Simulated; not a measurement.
# ZrHO+ (triplet): one geometry, many settings, part 2 of 2

Gaussian basis; the settings change from run to run. The steps go on from the part before.

### 6 CCSD on ROHF/def2-SVP

File in.yaml:

```yaml
crystal:
  periodic: [false, false, false]
  atoms:
    - {symbol: Zr, position_ang: [0.000000, -0.035300, 0.248333]}
    - {symbol: O, position_ang: [0.000000, 0.091937, -1.467045]}
    - {symbol: H, position_ang: [0.000000, 1.735473, 0.811435]}
basis:
  gaussian: {orbitals: def2-SVP}
total_charge: 1
magnetization: {spin_polarized: false, initial_magnetization: 2}
correlation: {method: ccsd, electrons: outside_noble_gas, diis_vectors: 12}
scf: {lower_state_search: off}
output: {forces: true}
```

The run is started by

```bash
$ dft run in.yaml --threads 1 --pin off --events-out ev --progress --plain --max-ram 2393MiB
```

The log of the run:

```text
Functional definition: HF
  name "HF"
  cite "Fock, Z. Phys. 61, 126 (1930) doi:10.1007/BF01340294"
  parent pbe
  exchange = exact_x
  correlation = 0
these checks for a lower state are left out or cut short: starts, cluster_reference, orbital_swaps, neighbouring_geometries, increment
509 factors; integrals over basis functions are off by at most 9.0e-4 eV
mean field evaluation 1: about -3286.1789 eV, gradient 9.5e1 eV
mean field evaluation 2: about -3286.2713 eV, gradient 9.4e1 eV
mean field evaluation 4: about -3303.3187 eV, gradient 3.8e1 eV
mean field evaluation 8: about -3307.2093 eV, gradient 7.3e-1 eV
mean field evaluation 16: about -3307.3132 eV, gradient 1.2e-2 eV
mean field evaluation 32: about -3307.6374 eV, gradient 8.4e-6 eV
mean field -3307.63740794 eV, -121.5534327445 hartree, gradient 1.3e-6 eV, S^2 2.000000; 1 other end points of the search recorded, 0 dependent functions left out
5 core orbitals not correlated: weight in the atoms' cores, before any rotation towards them, 0.919 or more for the frozen orbitals, at most 0.072 for the correlated occupied ones
reference -3307.63740794 eV, -121.5534327445 hartree; 6, 4 occupied and 39, 41 virtual orbitals, 509 factors
second order -7.76688097 eV of doubles, -0.00670802 eV of singles
cycle   1  -6.46591281 eV  change     1.3e0 eV  update   2.1e-1
cycle   2  -7.11744591 eV  change   -6.5e-1 eV  update   1.3e-1
cycle   3  -7.21013832 eV  change   -9.3e-2 eV  update   3.5e-2
cycle   4  -7.21221280 eV  change   -2.1e-3 eV  update   1.5e-2
cycle   5  -7.21253441 eV  change   -3.2e-4 eV  update   7.7e-3
cycle   6  -7.21996385 eV  change   -7.4e-3 eV  update   5.5e-3
cycle   7  -7.21896631 eV  change    1.0e-3 eV  update   3.4e-3
cycle   8  -7.21931347 eV  change   -3.5e-4 eV  update   2.1e-3
cycle   9  -7.22092743 eV  change   -1.6e-3 eV  update   1.2e-3
cycle  10  -7.22076080 eV  change    1.7e-4 eV  update   6.0e-4
cycle  11  -7.22019221 eV  change    5.7e-4 eV  update   2.3e-4
cycle  12  -7.22028524 eV  change   -9.3e-5 eV  update   1.2e-4
cycle  13  -7.22039360 eV  change   -1.1e-4 eV  update   5.3e-5
cycle  14  -7.22034689 eV  change    4.7e-5 eV  update   2.9e-5
cycle  15  -7.22033690 eV  change    1.0e-5 eV  update   1.4e-5
cycle  16  -7.22033815 eV  change   -1.3e-6 eV  update   8.8e-6
cycle  17  -7.22034687 eV  change   -8.7e-6 eV  update   5.1e-6
cycle  18  -7.22034352 eV  change    3.3e-6 eV  update   2.5e-6
cycle  19  -7.22034384 eV  change   -3.1e-7 eV  update   1.5e-6
cycle  20  -7.22034449 eV  change   -6.5e-7 eV  update   1.0e-6
cycle  21  -7.22034397 eV  change    5.2e-7 eV  update   5.6e-7
cycle  22  -7.22034379 eV  change    1.8e-7 eV  update   3.6e-7
cycle  23  -7.22034404 eV  change   -2.5e-7 eV  update   2.1e-7
cycle  24  -7.22034403 eV  change    7.7e-9 eV  update   1.5e-7
the calculation of the forces begins
Total energy: -3314.85775196 eV, -121.8187754934 hartree
Atom 0 at     0.000000    -0.035300     0.248333 Å, force     0.000000    -2.378379    -1.486526 eV/Å
Atom 1 at     0.000000     0.091937    -1.467045 Å, force    -0.000000     0.049099     0.854804 eV/Å
Atom 2 at     0.000000     1.735473     0.811435 Å, force     0.000000     2.329279     0.631722 eV/Å
Dipole moment:     0.000000    -0.075557     1.386610 e Å
Checks for a lower state left out: starts, cluster_reference, orbital_swaps, neighbouring_geometries, increment
```

It took 4 s on 1 thread of Arm Neoverse V1, shared host.

From the report: correlation -7.2203 eV; T1 0.042; largest double amplitude 0.06.

### 7 MP2 on ROHF/def2-SVP

Edit in.yaml of step 6 so:

```diff
@@ -10,4 +10,2 @@
 magnetization: {spin_polarized: false, initial_magnetization: 2}
-correlation: {method: ccsd, electrons: outside_noble_gas, diis_vectors: 12}
-scf: {lower_state_search: off}
-output: {forces: true}
+correlation: {method: mp2, electrons: outside_noble_gas}
```

Same command.

The log of the run:

```text
Functional definition: HF
  name "HF"
  cite "Fock, Z. Phys. 61, 126 (1930) doi:10.1007/BF01340294"
  parent pbe
  exchange = exact_x
  correlation = 0
509 factors; integrals over basis functions are off by at most 9.0e-4 eV
mean field evaluation 1: about -3286.1789 eV, gradient 9.5e1 eV
mean field evaluation 2: about -3286.2713 eV, gradient 9.4e1 eV
mean field evaluation 4: about -3303.3187 eV, gradient 3.8e1 eV
mean field evaluation 8: about -3307.2093 eV, gradient 7.3e-1 eV
mean field evaluation 16: about -3307.3132 eV, gradient 1.2e-2 eV
mean field evaluation 32: about -3307.6374 eV, gradient 8.4e-6 eV
mean field evaluation 64: about -3301.2402 eV, gradient 4.2e1 eV
mean field evaluation 96: about -3307.4492 eV, gradient 4.7e-1 eV
mean field evaluation 128: about -3307.2718 eV, gradient 3.5e-1 eV
mean field evaluation 160: about -3307.4571 eV, gradient 1.2e-1 eV
mean field evaluation 192: about -3298.4807 eV, gradient 3.8e1 eV
mean field evaluation 224: about -3305.2514 eV, gradient 8.0e0 eV
mean field evaluation 256: about -3307.4472 eV, gradient 2.1e-2 eV
mean field evaluation 288: about -3300.2886 eV, gradient 4.8e1 eV
mean field evaluation 320: about -3300.9902 eV, gradient 7.0e0 eV
mean field evaluation 352: about -3307.4089 eV, gradient 6.6e-1 eV
mean field evaluation 384: about -3306.1042 eV, gradient 1.6e0 eV
mean field evaluation 416: about -3306.1097 eV, gradient 7.4e-6 eV
mean field -3307.63740794 eV, -121.5534327445 hartree, gradient 1.3e-6 eV, S^2 2.000000; 17 other end points of the search recorded, 0 dependent functions left out
mean field evaluation 448: about -3307.3960 eV, gradient 2.4e-4 eV
mean field evaluation 480: about -3300.9948 eV, gradient 2.6e1 eV
mean field evaluation 512: about -3306.9840 eV, gradient 1.9e0 eV
mean field evaluation 544: about -3307.6112 eV, gradient 1.0e-2 eV
mean field evaluation 576: about -3307.6111 eV, gradient 5.7e-2 eV
mean field evaluation 608: about -3307.6069 eV, gradient 1.4e-1 eV
mean field evaluation 640: about -3307.6242 eV, gradient 7.3e-1 eV
mean field evaluation 672: about -3306.5022 eV, gradient 3.9e0 eV
mean field evaluation 704: about -3306.8337 eV, gradient 1.9e0 eV
5 core orbitals not correlated: weight in the atoms' cores, before any rotation towards them, 0.919 or more for the frozen orbitals, at most 0.072 for the correlated occupied ones
reference -3307.63740794 eV, -121.5534327445 hartree; 6, 4 occupied and 39, 41 virtual orbitals, 509 factors
second order -7.76688097 eV of doubles, -0.00670802 eV of singles
Total energy: -3315.41099692 eV, -121.8391068706 hartree
```

Wall time 6 s (1 thread of Arm Neoverse V1, shared host).

### 8 CCSD(T) on ROHF/def2-SVP

Edit in.yaml of step 7 so:

```diff
@@ -10,2 +10,3 @@
 magnetization: {spin_polarized: false, initial_magnetization: 2}
-correlation: {method: mp2, electrons: outside_noble_gas}
+hamiltonian: {pseudopotentials: {relativity: none}}
+correlation: {method: ccsd_t, electrons: valence}
```

Launched as before.

The log of the run:

```text
Functional definition: HF
  name "HF"
  cite "Fock, Z. Phys. 61, 126 (1930) doi:10.1007/BF01340294"
  parent pbe
  exchange = exact_x
  correlation = 0
509 factors; integrals over basis functions are off by at most 9.0e-4 eV
mean field evaluation 1: about -3286.1789 eV, gradient 9.5e1 eV
mean field evaluation 2: about -3286.2713 eV, gradient 9.4e1 eV
mean field evaluation 4: about -3303.3187 eV, gradient 3.8e1 eV
mean field evaluation 8: about -3307.2093 eV, gradient 7.3e-1 eV
mean field evaluation 16: about -3307.3132 eV, gradient 1.2e-2 eV
mean field evaluation 32: about -3307.6374 eV, gradient 8.4e-6 eV
mean field evaluation 64: about -3306.1103 eV, gradient 1.0e-1 eV
mean field evaluation 96: about -3307.6198 eV, gradient 4.9e-1 eV
mean field evaluation 128: about -3301.2402 eV, gradient 4.2e1 eV
mean field evaluation 160: about -3307.4492 eV, gradient 4.7e-1 eV
mean field evaluation 192: about -3307.2718 eV, gradient 3.5e-1 eV
mean field evaluation 224: about -3307.4571 eV, gradient 1.2e-1 eV
mean field evaluation 256: about -3298.4807 eV, gradient 3.8e1 eV
mean field evaluation 288: about -3305.2514 eV, gradient 8.0e0 eV
mean field evaluation 320: about -3307.4472 eV, gradient 2.1e-2 eV
mean field evaluation 352: about -3300.2886 eV, gradient 4.8e1 eV
mean field evaluation 384: about -3300.9902 eV, gradient 7.0e0 eV
mean field evaluation 416: about -3307.4089 eV, gradient 6.6e-1 eV
mean field evaluation 448: about -3298.5666 eV, gradient 4.2e1 eV
mean field evaluation 480: about -3307.2680 eV, gradient 2.9e-3 eV
mean field evaluation 512: about -3307.4478 eV, gradient 6.2e-4 eV
mean field evaluation 544: about -3307.4191 eV, gradient 5.8e-2 eV
mean field evaluation 576: about -3305.8472 eV, gradient 8.7e0 eV
mean field evaluation 608: about -3307.3319 eV, gradient 6.1e-1 eV
mean field evaluation 640: about -3303.3651 eV, gradient 8.1e0 eV
mean field evaluation 672: about -3305.7768 eV, gradient 8.3e0 eV
mean field evaluation 704: about -3304.7324 eV, gradient 1.2e1 eV
mean field evaluation 736: about -3306.4206 eV, gradient 1.7e0 eV
mean field evaluation 768: about -3304.8702 eV, gradient 1.1e1 eV
mean field evaluation 800: about -3304.3831 eV, gradient 5.0e0 eV
mean field evaluation 832: about -3301.0081 eV, gradient 4.9e1 eV
mean field evaluation 864: about -3307.4260 eV, gradient 6.9e-2 eV
mean field evaluation 896: about -3307.4478 eV, gradient 6.9e-4 eV
mean field evaluation 928: about -3307.4202 eV, gradient 9.7e-2 eV
mean field evaluation 960: about -3307.4478 eV, gradient 1.3e-3 eV
mean field evaluation 992: about -3307.3554 eV, gradient 3.2e-1 eV
mean field evaluation 1024: about -3303.5513 eV, gradient 1.1e1 eV
mean field evaluation 1056: about -3303.0889 eV, gradient 1.1e1 eV
mean field evaluation 1088: about -3307.4521 eV, gradient 4.9e-2 eV
mean field evaluation 1120: about -3307.4572 eV, gradient 4.8e-3 eV
mean field evaluation 1152: about -3300.0043 eV, gradient 3.0e0 eV
mean field evaluation 1184: about -3303.7203 eV, gradient 5.7e0 eV
mean field evaluation 1216: about -3304.2059 eV, gradient 3.2e0 eV
mean field evaluation 1248: about -3303.9120 eV, gradient 8.0e-3 eV
mean field evaluation 1280: about -3307.0270 eV, gradient 3.9e0 eV
mean field evaluation 1312: about -3307.4304 eV, gradient 1.9e-1 eV
mean field evaluation 1344: about -3307.3841 eV, gradient 1.0e-3 eV
mean field evaluation 1376: about -3307.4172 eV, gradient 5.8e-2 eV
mean field evaluation 1408: about -3307.4563 eV, gradient 2.3e-2 eV
mean field evaluation 1440: about -3307.1841 eV, gradient 9.5e-1 eV
mean field evaluation 1472: about -3304.4014 eV, gradient 2.9e1 eV
mean field evaluation 1504: about -3307.4142 eV, gradient 1.8e0 eV
mean field evaluation 1536: about -3307.4427 eV, gradient 1.5e-1 eV
mean field evaluation 1568: about -3306.6015 eV, gradient 1.5e0 eV
mean field evaluation 1600: about -3307.6374 eV, gradient 5.0e-4 eV
mean field evaluation 1632: about -3303.7376 eV, gradient 2.2e0 eV
mean field evaluation 1664: about -3306.1409 eV, gradient 7.8e-1 eV
mean field evaluation 1696: about -3299.6825 eV, gradient 6.7e0 eV
mean field evaluation 1728: about -3303.3317 eV, gradient 9.4e0 eV
mean field evaluation 1760: about -3307.2923 eV, gradient 2.1e0 eV
mean field evaluation 1792: about -3307.4095 eV, gradient 1.5e-1 eV
mean field evaluation 1824: about -3307.2672 eV, gradient 8.9e-2 eV
mean field evaluation 1856: about -3307.4572 eV, gradient 2.1e-4 eV
mean field evaluation 1888: about -3307.3777 eV, gradient 5.2e-1 eV
mean field evaluation 1920: about -3304.3804 eV, gradient 1.1e1 eV
mean field evaluation 1952: about -3306.4387 eV, gradient 1.4e0 eV
mean field evaluation 1984: about -3306.4485 eV, gradient 1.6e-1 eV
mean field evaluation 2016: about -3306.0424 eV, gradient 7.3e-3 eV
mean field evaluation 2048: about -3302.1244 eV, gradient 1.7e1 eV
mean field evaluation 2080: about -3302.8204 eV, gradient 1.4e1 eV
mean field -3307.63740794 eV, -121.5534327445 hartree, gradient 1.3e-6 eV, S^2 2.000000; 22 other end points of the search recorded, 0 dependent functions left out
mean field evaluation 2112: about -3305.9543 eV, gradient 1.2e1 eV
mean field evaluation 2144: about -3302.1727 eV, gradient 2.9e1 eV
mean field evaluation 2176: about -3305.8000 eV, gradient 8.1e0 eV
mean field evaluation 2208: about -3307.5250 eV, gradient 6.5e-1 eV
mean field evaluation 2240: about -3307.6250 eV, gradient 3.4e-2 eV
mean field evaluation 2272: about -3307.5329 eV, gradient 8.3e-1 eV
mean field evaluation 2304: about -3307.3214 eV, gradient 8.4e0 eV
mean field evaluation 2336: about -3299.6821 eV, gradient 1.5e1 eV
mean field evaluation 2368: about -3307.5886 eV, gradient 5.4e-1 eV
mean field evaluation 2400: about -3307.6269 eV, gradient 8.0e-2 eV
determinant -3307.63740794 eV, -121.5534327445 hartree, with singles and doubles -3318.42576290 eV, -121.9498974767 hartree
determinant -3307.45720595 eV, -121.5468104435 hartree, with singles and doubles -3317.49835137 eV, -121.9158157318 hartree
determinant -3307.44784418 eV, -121.5464664050 hartree, with singles and doubles -3317.32320046 eV, -121.9093790544 hartree
determinant -3307.38410728 eV, -121.5441241172 hartree, with singles and doubles -3317.20620872 eV, -121.9050796875 hartree
determinant -3307.36584331 eV, -121.5434529285 hartree, with singles and doubles -3317.22526291 eV, -121.9057799159 hartree
determinant -3307.31316780 eV, -121.5415171391 hartree, with singles and doubles -3318.19581973 eV, -121.9414472210 hartree
determinant -3307.26800859 eV, -121.5398575689 hartree, with singles and doubles -3316.97096677 eV, -121.8964347050 hartree
determinant -3306.47265963 eV, -121.5106290338 hartree, with singles and doubles -3316.30276019 eV, -121.8718785664 hartree
determinant -3306.10970304 eV, -121.4972906252 hartree, with singles and doubles -3317.01079625 eV, -121.8978984116 hartree
determinant -3306.04242244 eV, -121.4948181088 hartree, with singles and doubles -3315.76151192 eV, -121.8519880590 hartree
determinant -3305.48318710 eV, -121.4742665889 hartree, with singles and doubles -3316.17670401 eV, -121.8672460870 hartree
determinant -3307.63740794 eV, -121.5534327445 hartree, with singles and doubles -3318.43319831 eV, -121.9501707232 hartree
determinant -3307.31316780 eV, -121.5415171391 hartree, with singles and doubles -3318.21904760 eV, -121.9423008296 hartree
1 core orbitals not correlated: weight in the atoms' cores, before any rotation towards them, 1.000 or more for the frozen orbitals, at most 0.000 for the correlated occupied ones
reference -3307.63740794 eV, -121.5534327445 hartree; 10, 8 occupied and 39, 41 virtual orbitals, 509 factors
second order -11.25966137 eV of doubles, -0.04371826 eV of singles
cycle   1  -10.79578174 eV  change    8.6e-6 eV  update   6.8e-6
perturbative correction -0.58206077 eV, -0.0213903389 hartree
Total energy: -3319.01525045 eV, -121.9715607446 hartree
```

It took 31 s on 1 thread of Arm Neoverse V1, shared host.

From the report: correlation -11.3778 eV; T1 0.034; largest double amplitude 0.06.

### 9 All runs side by side

| level | correlated | functions | energy (eV) | time |
| --- | --- | --- | --- | --- |
| CISD/def2-SVP | outside noble gas | 50 | -3314.3547 | 11 s |
| CCSD(T)/def2-SVP (on B3LYP orbitals) | outside noble gas | 50 | -3315.3210 | 3.1 s |
| BCCD(T) on ROHF/def2-SVP | outside noble gas | 50 | -3315.3294 | 21 s |
| MP2 on ROHF/def2-SVP (relativity set) | outside noble gas | 50 | -3316.7526 | 9 s |
| CCSD on ROHF/def2-SVP | outside noble gas | 50 | -3314.8578 | 4 s |
| MP2 on ROHF/def2-SVP | outside noble gas | 50 | -3315.4110 | 6 s |
| CCSD(T) on ROHF/def2-SVP | valence | 50 | -3319.0153 | 31 s |

### 10 Summary of results

What follows sums up all 2 parts.

```
quantity                                        value
    runs                                            7
quickest  CCSD(T)/def2-SVP (on B3LYP orbitals), 3.1 s
 slowest               CCSD(T) on ROHF/def2-SVP, 31 s
```

Total energies in different bases, with other cores or another treatment of relativity can't be set against each other. CCSD(T) on ROHF/def2-SVP took 10 times as long as CCSD(T)/def2-SVP (on B3LYP orbitals); the jobs differ in more than the method.
